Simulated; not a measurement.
**Ga2O3: B on a O site**

Aim: put B on a O site into a supercell of Ga2O3, relax it, and see where its spin, its levels and any extra charge sit.

Program: an electronic-structure code. Level of theory: DFT PBE, scalar-relativistic, plane waves, PAW. These are calculated values, not measurements.

### 1 Starting point

The structure is trigonal, space group R-3c (No. 167). Conventional cell: a = 4.997 Å, b = 4.997 Å, c = 13.451 Å, α = 90.00°, β = 90.00°, γ = 120.00°. Ga (site symmetry 3) has 6 O at 1.93 to 2.08 Å as nearest neighbours. O (site symmetry 2) is surrounded by 4 Ga at 1.93 to 2.08 Å.

As a file:

```
CELL_PARAMETERS angstrom
-4.99740 -2.88525 4.48355
4.99740 -2.88525 4.48355
0.00000 5.77050 4.48355
ATOMIC_POSITIONS crystal
Ga 0.85559 0.35559 0.35559
Ga 0.35559 0.85559 0.35559
Ga 0.35559 0.35559 0.85559
Ga 0.85559 0.85559 0.85559
Ga 0.64441 0.14441 0.14441
Ga 0.14441 0.64441 0.14441
Ga 0.14441 0.14441 0.64441
Ga 0.64441 0.64441 0.64441
Ga 0.14441 0.14441 0.14441
Ga 0.64441 0.64441 0.14441
Ga 0.64441 0.14441 0.64441
Ga 0.14441 0.64441 0.64441
Ga 0.35559 0.35559 0.35559
Ga 0.85559 0.85559 0.35559
Ga 0.85559 0.35559 0.85559
Ga 0.35559 0.85559 0.85559
O 0.75000 0.40158 0.09842
O 0.25000 0.90158 0.09842
O 0.25000 0.40158 0.59842
O 0.75000 0.90158 0.59842
O 0.90158 0.09842 0.25000
O 0.40158 0.59842 0.25000
O 0.40158 0.09842 0.75000
O 0.90158 0.59842 0.75000
O 0.59842 0.25000 0.40158
O 0.09842 0.75000 0.40158
O 0.09842 0.25000 0.90158
O 0.59842 0.75000 0.90158
O 0.25000 0.09842 0.40158
O 0.75000 0.59842 0.40158
O 0.75000 0.09842 0.90158
O 0.25000 0.59842 0.90158
O 0.40158 0.25000 0.09842
O 0.90158 0.75000 0.09842
O 0.90158 0.25000 0.59842
O 0.40158 0.75000 0.59842
O 0.09842 0.40158 0.25000
O 0.59842 0.90158 0.25000
O 0.59842 0.40158 0.75000
O 0.09842 0.90158 0.75000
```

The runs take a perfect supercell of 40 atoms; the defect goes to fractional position (0.750, 0.402, 0.098).

### 2 The perfect supercell

Contents of input.yaml:

```yaml
crystal:
  lattice:
    - [-4.997398, -2.885249, 4.48355]
    - [4.997398, -2.885249, 4.48355]
    - [0.0, 5.770499, 4.48355]
  atoms:
    - { symbol: Ga, position: [0.855586, 0.355586, 0.355586] }
    - { symbol: Ga, position: [0.355586, 0.855586, 0.355586] }
    - { symbol: Ga, position: [0.355586, 0.355586, 0.855586] }
    - { symbol: Ga, position: [0.855586, 0.855586, 0.855586] }
    - { symbol: Ga, position: [0.644414, 0.144414, 0.144414] }
    - { symbol: Ga, position: [0.144414, 0.644414, 0.144414] }
    - { symbol: Ga, position: [0.144414, 0.144414, 0.644414] }
    - { symbol: Ga, position: [0.644414, 0.644414, 0.644414] }
    - { symbol: Ga, position: [0.144414, 0.144414, 0.144414] }
    - { symbol: Ga, position: [0.644414, 0.644414, 0.144414] }
    - { symbol: Ga, position: [0.644414, 0.144414, 0.644414] }
    - { symbol: Ga, position: [0.144414, 0.644414, 0.644414] }
    - { symbol: Ga, position: [0.355586, 0.355586, 0.355586] }
    - { symbol: Ga, position: [0.855586, 0.855586, 0.355586] }
    - { symbol: Ga, position: [0.855586, 0.355586, 0.855586] }
    - { symbol: Ga, position: [0.355586, 0.855586, 0.855586] }
    - { symbol: O, position: [0.75, 0.401584, 0.098416] }
    - { symbol: O, position: [0.25, 0.901584, 0.098416] }
    - { symbol: O, position: [0.25, 0.401584, 0.598416] }
    - { symbol: O, position: [0.75, 0.901584, 0.598416] }
    - { symbol: O, position: [0.901584, 0.098416, 0.25] }
    - { symbol: O, position: [0.401584, 0.598416, 0.25] }
    - { symbol: O, position: [0.401584, 0.098416, 0.75] }
    - { symbol: O, position: [0.901584, 0.598416, 0.75] }
    - { symbol: O, position: [0.598416, 0.25, 0.401584] }
    - { symbol: O, position: [0.098416, 0.75, 0.401584] }
    - { symbol: O, position: [0.098416, 0.25, 0.901584] }
    - { symbol: O, position: [0.598416, 0.75, 0.901584] }
    - { symbol: O, position: [0.25, 0.098416, 0.401584] }
    - { symbol: O, position: [0.75, 0.598416, 0.401584] }
    - { symbol: O, position: [0.75, 0.098416, 0.901584] }
    - { symbol: O, position: [0.25, 0.598416, 0.901584] }
    - { symbol: O, position: [0.401584, 0.25, 0.098416] }
    - { symbol: O, position: [0.901584, 0.75, 0.098416] }
    - { symbol: O, position: [0.901584, 0.25, 0.598416] }
    - { symbol: O, position: [0.401584, 0.75, 0.598416] }
    - { symbol: O, position: [0.098416, 0.401584, 0.25] }
    - { symbol: O, position: [0.598416, 0.901584, 0.25] }
    - { symbol: O, position: [0.598416, 0.401584, 0.75] }
    - { symbol: O, position: [0.098416, 0.901584, 0.75] }
basis:
  ecutwfc: 420
  fft_grid_basis: typed
kpoints:
  mp_grid: { grid: [3, 3, 3] }
hamiltonian:
  xc: pbe
  pseudopotentials: { kind: paw }
scf:
  occupations: { method: gaussian, width: 0.05 }
output:
  forces: true
  stress: false
  eigenvalues: true
  bader: false
  write_density: true
  volumetric_format: npy
```

Started as:

```
dft run input.yaml --threads 4 --pin off --max-ram 10240MiB --backend cpu --events-out ev --progress --plain --runs-dir out
```

Standard output, shortened:

```text
Warning: RAYON_NUM_THREADS=4 ignored (pool sized by the plan → 4); use --threads N
[...]
Pseudopotentials: kind: paw
Pseudopotential: Ga, paw, valence charge 13, recommended cutoff 420 eV (normal), Ga.paw
Pseudopotential: O, paw, valence charge 6, recommended cutoff 420 eV (normal), O.paw
Functional definition: PBE
[...]
Crystal: 40 atoms, lattice volume = 387.883 Å³
Basis set: ecut = 420 eV, 7599 PW (Γ), exchange–correlation on 100×100×100 points (8 copies of the dense FFT grid, shifted against one another)
Bands: 216, of which v1, the nominal top of the filled ones, is band 176 counted from 1 (175 counted from 0)
Symmetry: 48 space group operations
Space group: R-3c (ITA 167), of the structure as read, at distance tolerance 7.3e-5 Å
[...]
SCF iter   7: F=-74158.905160 eV  HF=-74158.905160 eV  |F-HF|=2.68e-9  |Δ(HF+E_count)|=   2.83e-8  Δρ=1.32e-6  dr2=6.93e-9  ethr=2.84e-11  ⟨swp⟩=9.8  Hψ=5147  notcnv=0
[...]
SCF converged after 7 iterations
Free energy (F): -74158.905160 eV
[...]
E sigma→0 (E₀):  -74158.905160 eV
Fermi energy:    10.543523 eV
[...]
--- Forces (eV/Å), atoms counted from 1 ---
  atom   1  Ga     0.00000000     0.00000000     0.04683770
  atom   2  Ga     0.00000000     0.00000000     0.04683770
  atom   3  Ga     0.00000000     0.00000000     0.04683770
  atom   4  Ga     0.00000000     0.00000000     0.04683770
  atom   5  Ga     0.00000000    -0.00000000    -0.04683770
  atom   6  Ga     0.00000000    -0.00000000    -0.04683770
  atom   7  Ga     0.00000000    -0.00000000    -0.04683770
  atom   8  Ga     0.00000000    -0.00000000    -0.04683770
[...]
--- Band table (eV; the first three rows and the last of 6) ---
[...]
```

Wall time 16 s (4 threads of Arm Neoverse N1, shared host); peak memory 1.9 GiB.

### 3 Relaxing the defect cell


Contents of input.yaml:

```yaml
crystal:
  lattice:
    - [-4.997398, -2.885249, 4.48355]
    - [4.997398, -2.885249, 4.48355]
    - [0.0, 5.770499, 4.48355]
  atoms:
    - { symbol: Ga, position: [0.8608947072, 0.3574663744, 0.3555304144], spin: 0.5 }
    - { symbol: Ga, position: [0.355586, 0.855586, 0.355586] }
    - { symbol: Ga, position: [0.355586, 0.355586, 0.855586] }
    - { symbol: Ga, position: [0.855586, 0.855586, 0.855586] }
    - { symbol: Ga, position: [0.6459896529, 0.1458311258, 0.1478002398], spin: 0.5 }
    - { symbol: Ga, position: [0.144414, 0.644414, 0.144414] }
    - { symbol: Ga, position: [0.144414, 0.144414, 0.644414] }
    - { symbol: Ga, position: [0.644414, 0.644414, 0.644414] }
    - { symbol: Ga, position: [0.144414, 0.144414, 0.144414] }
    - { symbol: Ga, position: [0.6442840668, 0.6452989138, 0.1404383011], spin: 0.5 }
    - { symbol: Ga, position: [0.644414, 0.144414, 0.644414] }
    - { symbol: Ga, position: [0.144414, 0.644414, 0.644414] }
    - { symbol: Ga, position: [0.355586, 0.355586, 0.355586] }
    - { symbol: Ga, position: [0.855586, 0.855586, 0.355586] }
    - { symbol: Ga, position: [0.8565316726, 0.3564822724, 0.8538042146], spin: 0.5 }
    - { symbol: Ga, position: [0.355586, 0.855586, 0.855586] }
    - { symbol: B, position: [0.7500504737, 0.3994991864, 0.1007053281], spin: 0.5 }
    - { symbol: O, position: [0.25, 0.901584, 0.098416] }
    - { symbol: O, position: [0.25, 0.401584, 0.598416] }
    - { symbol: O, position: [0.75, 0.901584, 0.598416] }
    - { symbol: O, position: [0.9033033705, 0.1017644758, 0.2464229508] }
    - { symbol: O, position: [0.3986188606, 0.5947523493, 0.2503966774] }
    - { symbol: O, position: [0.401584, 0.098416, 0.75] }
    - { symbol: O, position: [0.9028739475, 0.5964536188, 0.7469994019] }
    - { symbol: O, position: [0.5972994277, 0.2414637165, 0.4025487693] }
    - { symbol: O, position: [0.098416, 0.75, 0.401584] }
    - { symbol: O, position: [0.0952839005, 0.2450631846, 0.8970818682] }
    - { symbol: O, position: [0.596899178, 0.7437434728, 0.901802604] }
    - { symbol: O, position: [0.25, 0.098416, 0.401584] }
    - { symbol: O, position: [0.7533948606, 0.5963513361, 0.4074403491] }
    - { symbol: O, position: [0.7463081603, 0.0977608036, 0.9053637023] }
    - { symbol: O, position: [0.25, 0.598416, 0.901584] }
    - { symbol: O, position: [0.4025224122, 0.2459544564, 0.1040645235] }
    - { symbol: O, position: [0.909735333, 0.7496322019, 0.0948766258] }
    - { symbol: O, position: [0.901584, 0.25, 0.598416] }
    - { symbol: O, position: [0.401584, 0.75, 0.598416] }
    - { symbol: O, position: [0.1034792743, 0.4021543221, 0.2528068757] }
    - { symbol: O, position: [0.598416, 0.901584, 0.25] }
    - { symbol: O, position: [0.5943405243, 0.3961200317, 0.7506067667] }
    - { symbol: O, position: [0.098416, 0.901584, 0.75] }
magnetization:
  spin_polarized: true
basis:
  ecutwfc: 420
  fft_grid_basis: typed
kpoints:
  mp_grid: { grid: [3, 3, 3] }
hamiltonian:
  xc: pbe
  pseudopotentials: { kind: paw }
scf:
  occupations: { method: gaussian, width: 0.05 }
output:
  forces: true
  stress: false
  eigenvalues: false
  bader: false
  write_density: false
  volumetric_format: npy
  populations: true
relax:
  adjacent_minimum: "off"
  max_steps: 25
  f_tol: 0.05
```

Started as:

```
dft run input.yaml --threads 4 --pin off --max-ram 10240MiB --backend cpu --events-out ev --progress --plain --runs-dir out
```

Standard output:

```text
settings of this run that can trade accuracy for cost: output.eigenvalues: false. Do not mix this run's numbers with those of runs without the same settings; the input reference describes each key
Warning: RAYON_NUM_THREADS=4 ignored (pool sized by the plan → 4); use --threads N
Engine: dft, aarch64-unknown-linux-gnu
Pseudopotentials: kind: paw
Pseudopotential: Ga, paw, valence charge 13, recommended cutoff 420 eV (normal), Ga.paw
Pseudopotential: B, paw, valence charge 3, recommended cutoff 420 eV (normal), B.paw
Pseudopotential: O, paw, valence charge 6, recommended cutoff 420 eV (normal), O.paw
Functional definition: PBE
  parameter kappa = 0.804
  parameter beta = 0.06672455060314922
  exchange = pbe_x(kappa = kappa, mu = beta*pi^2/3)
  correlation = pbe_c(beta = beta)
Crystal: 40 atoms, lattice volume = 387.883 Å³
Basis set: ecut = 420 eV, 7599 PW (Γ), exchange–correlation on 100×100×100 points (8 copies of the dense FFT grid, shifted against one another)
Bands: 216, of which v1, the nominal top of the filled ones, is band 175 counted from 1 (174 counted from 0)
Symmetry: 1 space group operations
Space group: P1 (ITA 1), of the structure as read, at distance tolerance 7.3e-5 Å
Magnetic group: BNS 1.1 (UNI 1), of the structure as read, at distance tolerance 7.3e-5 Å
k-points: 14 of 27 (time reversal used)
Non-local potential: Ga, projectors of the file, l = 0: 2, l = 1: 2, l = 2: 3, l = 3: 1
Non-local potential: B, projectors of the file, l = 0: 2, l = 1: 2, l = 2: 1
Non-local potential: O, projectors of the file, l = 0: 2, l = 1: 2, l = 2: 1
PAW form: soft (Blöchl's): semilocal exchange-correlation on the pseudo side does not see the compensation charge
PAW one-centre angular grid: Ga, 590 points (default); XC on 64 Gauss nodes
PAW one-centre angular grid: B, 110 points (default); XC on 64 Gauss nodes
PAW one-centre angular grid: O, 110 points (default); XC on 64 Gauss nodes
Initial density: superposition of atomic densities (chi_scale 0.1, normalization cell, long waves kept (reshape's long-wave potential 0.43 eV rms))
Starting moments: Σ|m| = 2.5 μB on 5 of 40 sites
Initial wavefunctions: pseudopotential atomic-orbital guess
Functional: x = pbe(κ = 0.804, μ = 0.2195149727645171), c = pbe(β = 0.06672455060314922)
SCF iter   1: F=—  HF=-73752.644247 eV  |F-HF|=—  |Δ(HF+E_count)|=         —  Δρ=7.09e-2 (↑5.51e-2 ↓7.09e-2)  dr2=5.71e1  dr2_m=2.10e0  M=1.010 μB ∫|m|=1.022 μB  β_m=0.30  ethr=3.10e-3  ⟨swp⟩=6.0  Hψ=21918  notcnv=0  defer=17
preconditioner: auto → Kerker (q_TF=auto, 2.681 Å⁻¹)  [metal: Δε(μ)=0.005 eV  Ē_g=18.876 eV  σ=0.050 eV  W_gap=0.06  n_scr=134 (ndim 8)  ℏωp=35.2 eV  f_vac=0.000  D(μ)=25.59/eV (n_scr^D=262)]
spin=Collinear: Kerker preconditioning applied to the charge; magnetization (m = ρ↑ − ρ↓) channel mixes plain (no charge-response kernel on spin).
SCF iter   2: F=—  HF=-73746.361841 eV  |F-HF|=—  |Δ(HF+E_count)|=    6.28e0  Δρ=4.82e-2 (↑3.76e-2 ↓4.82e-2)  dr2=2.12e1  dr2_m=1.05e0  M=0.915 μB ∫|m|=0.933 μB  β_m=0.30  ethr=3.10e-3  ⟨swp⟩=3.0  Hψ=10723  notcnv=0  defer=956
SCF iter   3: F=—  HF=-73741.419349 eV  |F-HF|=—  |Δ(HF+E_count)|=    4.94e0  Δρ=2.09e-2 (↑1.64e-2 ↓2.09e-2)  dr2=4.88e0  dr2_m=5.36e-1  M=0.990 μB ∫|m|=1.007 μB  β_m=0.30  ethr=3.10e-3  ⟨swp⟩=4.1  Hψ=10181  notcnv=0  defer=956
SCF iter   4: F=—  HF=-73740.437647 eV  |F-HF|=—  |Δ(HF+E_count)|=   9.82e-1  Δρ=1.19e-2 (↑1.19e-2 ↓1.16e-2)  dr2=1.80e0  dr2_m=2.73e-1  M=1.000 μB ∫|m|=1.020 μB  β_m=0.30  ethr=1.40e-3  ⟨swp⟩=2.2  Hψ=7207  notcnv=0  defer=955
SCF iter   5: F=—  HF=-73740.327481 eV  |F-HF|=—  |Δ(HF+E_count)|=   1.10e-1  Δρ=8.51e-3 (↑8.51e-3 ↓7.31e-3)  dr2=4.44e-1  dr2_m=1.40e-1  M=1.000 μB ∫|m|=1.026 μB  β_m=0.30  ethr=5.14e-4  ⟨swp⟩=3.4  Hψ=9669  notcnv=0  defer=955
SCF iter   6: F=—  HF=-73740.288520 eV  |F-HF|=—  |Δ(HF+E_count)|=   3.90e-2  Δρ=6.00e-3 (↑6.00e-3 ↓5.00e-3)  dr2=2.16e-1  dr2_m=7.13e-2  M=1.002 μB ∫|m|=1.032 μB  β_m=0.30  ethr=1.27e-4  ⟨swp⟩=2.1  Hψ=7210  notcnv=0  defer=970
Mixer restart at iter 6: flushing history
[... 106 lines left out ...]
    - { symbol: Ga, position: [0.6389916251668797, 0.6456302942633098, 0.6528994318801005] }
    - { symbol: Ga, position: [0.13424429684640074, 0.14381138786964096, 0.146007867381455] }
    - { symbol: Ga, position: [0.6291186179430576, 0.6539930903678336, 0.14755423682967944] }
    - { symbol: Ga, position: [0.64482695190163, 0.13730598225837232, 0.6519403938064612] }
    - { symbol: Ga, position: [0.14956868657294398, 0.6428450177602618, 0.6414489727026934] }
    - { symbol: Ga, position: [0.3660130046677991, 0.35331595989515885, 0.3553678021338527] }
    - { symbol: Ga, position: [0.8557184669203994, 0.8471915137590204, 0.36226175364886914] }
    - { symbol: Ga, position: [0.8711245889657142, 0.3517791256065694, 0.8453620514884292] }
    - { symbol: Ga, position: [0.35089679831698506, 0.858033008127171, 0.8563535226427709] }
    - { symbol: B, position: [0.7510651682976085, 0.4164994773582613, 0.0833501615225935] }
    - { symbol: O, position: [0.25125570850842155, 0.9069488377832327, 0.09922819395491173] }
    - { symbol: O, position: [0.24930946243494528, 0.40006952897487363, 0.5924001158055153] }
    - { symbol: O, position: [0.7503058226316178, 0.9009171977103811, 0.5986473271807526] }
    - { symbol: O, position: [0.8991125653422776, 0.09036612573363362, 0.2562533077332545] }
    - { symbol: O, position: [0.3869468529498748, 0.5999451665525642, 0.255076497211411] }
    - { symbol: O, position: [0.40242091926243495, 0.09736017484896614, 0.7486740285105222] }
    - { symbol: O, position: [0.9080556330293491, 0.6017455170862992, 0.7446389385318636] }
    - { symbol: O, position: [0.6012950936280388, 0.243013416325787, 0.4086622489413171] }
    - { symbol: O, position: [0.09819995224428085, 0.7504837822101147, 0.4019969306889915] }
    - { symbol: O, position: [0.11370309430677283, 0.24427714592156158, 0.8994491534597255] }
    - { symbol: O, position: [0.5924376211856128, 0.7547705602159497, 0.897690994630826] }
    - { symbol: O, position: [0.25020427123718453, 0.10365171588854066, 0.3955596263769662] }
    - { symbol: O, position: [0.7484220421844776, 0.6018378153050518, 0.41661420065562016] }
    - { symbol: O, position: [0.7521236521795789, 0.08305836782118298, 0.8977486299236603] }
    - { symbol: O, position: [0.2503303869999757, 0.5974230687806908, 0.9018487692803161] }
    - { symbol: O, position: [0.4222510677551412, 0.2607851791593658, 0.10061612779374632] }
    - { symbol: O, position: [0.9062725318103712, 0.7540412441732073, 0.09975632668336731] }
    - { symbol: O, position: [0.9063759669276353, 0.24785840569611572, 0.6030604804738521] }
    - { symbol: O, position: [0.39879383999841905, 0.7515541832819981, 0.5968020520038103] }
    - { symbol: O, position: [0.07910531302742538, 0.3985838250497379, 0.23884082591728306] }
    - { symbol: O, position: [0.5941079007906893, 0.8961674939212299, 0.25164375523330473] }
    - { symbol: O, position: [0.5942789763915184, 0.39950749626284454, 0.7449208183634033] }
    - { symbol: O, position: [0.1017088589953985, 0.9026487789429084, 0.747786703971527] }
--- Löwdin populations: 40 sites ---
  site symbol       q [e]    m [muB]
     0     Ga     12.0221     0.0352
     1     Ga     11.9728     0.0000
     2     Ga     11.9789     0.0000
     3     Ga     11.9781    -0.0017
     4     Ga     12.0202     0.0331
     5     Ga     11.9789     0.0000
     6     Ga     11.9729     0.0000
     7     Ga     11.9779    -0.0017
     8     Ga     11.9700    -0.0003
     9     Ga     12.1263     0.0167
    10     Ga     11.9763     0.0033
    11     Ga     11.9809     0.0013
    12     Ga     11.9703    -0.0001
    13     Ga     11.9763     0.0034
    14     Ga     12.1271     0.0152
    15     Ga     11.9809     0.0013
    16      B      3.3405     0.5445
    17      O      6.6420     0.0023
    18      O      6.6420     0.0023
    19      O      6.6424     0.0051
    20      O      6.6295     0.0647
    21      O      6.6326     0.0029
    22      O      6.6401     0.0054
    23      O      6.6356     0.0344
    24      O      6.6296     0.0643
    25      O      6.6401     0.0055
    26      O      6.6327     0.0023
    27      O      6.6354     0.0355
    28      O      6.6313     0.0024
    29      O      6.6436     0.0088
    30      O      6.6434     0.0083
    31      O      6.6417     0.0004
    32      O      6.6212     0.0165
    33      O      6.6386     0.0288
    34      O      6.6249     0.0001
    35      O      6.6403     0.0012
    36      O      6.6209     0.0184
    37      O      6.6251     0.0001
    38      O      6.6391     0.0284
    39      O      6.6403     0.0011
  spilling = 0.002972 (of n_electrons = 349.000000)
settings of this run that can trade accuracy for cost: output.eigenvalues: false. Do not mix this run's numbers with those of runs without the same settings; the input reference describes each key
```

Wall time 27 min (4 threads of Arm Neoverse N1, shared host); peak memory 2.8 GiB.

```csv
step,energy from step 1 (eV),largest force component (eV/Å)
1,0.000,1.635
2,-0.593,1.004
3,-0.982,0.504
4,-0.886,0.503
5,-1.043,0.134
6,-1.046,0.023
```

[end of part 1 of 3]
